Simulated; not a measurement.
YbB2: convergence with k mesh

Input of the first run (k mesh 3 × 3 × 2); the others differ in this setting and in those tied to it:

The input input.yaml:

```yaml
crystal:
  lattice:
    - [3.2503, 0.0, 0.0]
    - [-1.62515, 2.8148423699, 0.0]
    - [0.0, 0.0, 3.7315]
  atoms:
    - { symbol: Yb, position: [0.0, 0.0, 0.0], spin: 1.0 }
    - { symbol: B, position: [0.6666666667, 0.3333333333, 0.5] }
    - { symbol: B, position: [0.3333333333, 0.6666666667, 0.5] }
hamiltonian:
  xc: r2scan
  pseudopotentials: { kind: paw, source: jth }
magnetization:
  spin_polarized: true
kpoints:
  mp_grid: { grid: [3, 3, 2] }
scf:
  occupations: { method: fermi_dirac, width: 0.05 }
output:
  forces: true
  stress: true
  eigenvalues: true
```

Potentials or basis: JTH PAW.

Launch:

```bash
$ dft run input.yaml --threads 2 --pin off --max-ram 5632MiB --backend cpu --events-out ev --progress --plain --runs-dir out
```

Hardware: 2 threads of Arm Neoverse V2, with other jobs on the host.

**Question.** The values tried are 3 × 3 × 2, 4 × 4 × 3, 5 × 5 × 4, 7 × 7 × 5, 8 × 8 × 7, 11 × 11 × 8, 13 × 13 × 10, 15 × 15 × 12, loosest first. From which on does the pressure stay within 0.1 GPa of the tightest run that finished?

**Answer.** From 7 × 7 × 5 on.

```
      k mesh  energy less the tightest run, at zero smearing (meV/atom)  pressure (GPa)  largest force (eV/Å)  absolute moment (μB)  SCF cycles  CPU time (s)  peak memory (GiB)
   3 × 3 × 2                                                     118.29            4.86                 0.000                  0.49          29            12               0.44
   4 × 4 × 3                                                      13.95            5.55                 0.062                  0.74          45            43               0.45
   5 × 5 × 4                                                       9.24            5.82                 0.042                  0.67          45            61               0.48
   7 × 7 × 5                                                       6.84            6.04                 0.038                  0.67          52           100               0.56
   8 × 8 × 7                                                       0.53            6.11                 0.041                  0.62          35           140               0.71
 11 × 11 × 8                                                      -0.12            6.01                 0.043                  0.61          38           260                  1
13 × 13 × 10                                                       0.23            6.06                 0.040                  0.59          37           440                1.4
15 × 15 × 12                                                       0.00            6.09                 0.039                  0.60          52           710                1.9
```

Against the tightest run, the energy stays within 1 meV/atom from 8 × 8 × 7 on; the largest force stays within 0.005 eV/Å from 5 × 5 × 4 on; the absolute moment stays within 0.02 μB from 8 × 8 × 7 on. Meshes of other sizes hit other points, so gaps and Fermi surfaces needn't settle smoothly. The tightest run that finished is the yardstick and may itself not be fully converged.

Caveat, for the tightest run too: the magnetic or orbital state may not be the lowest; spin-orbit coupling is left out, which moves the levels of the heavy elements; without U or exact exchange the f levels are misplaced, which can close gaps and shift moments and volumes. The state reached can hang on the start; a lower one may exist.
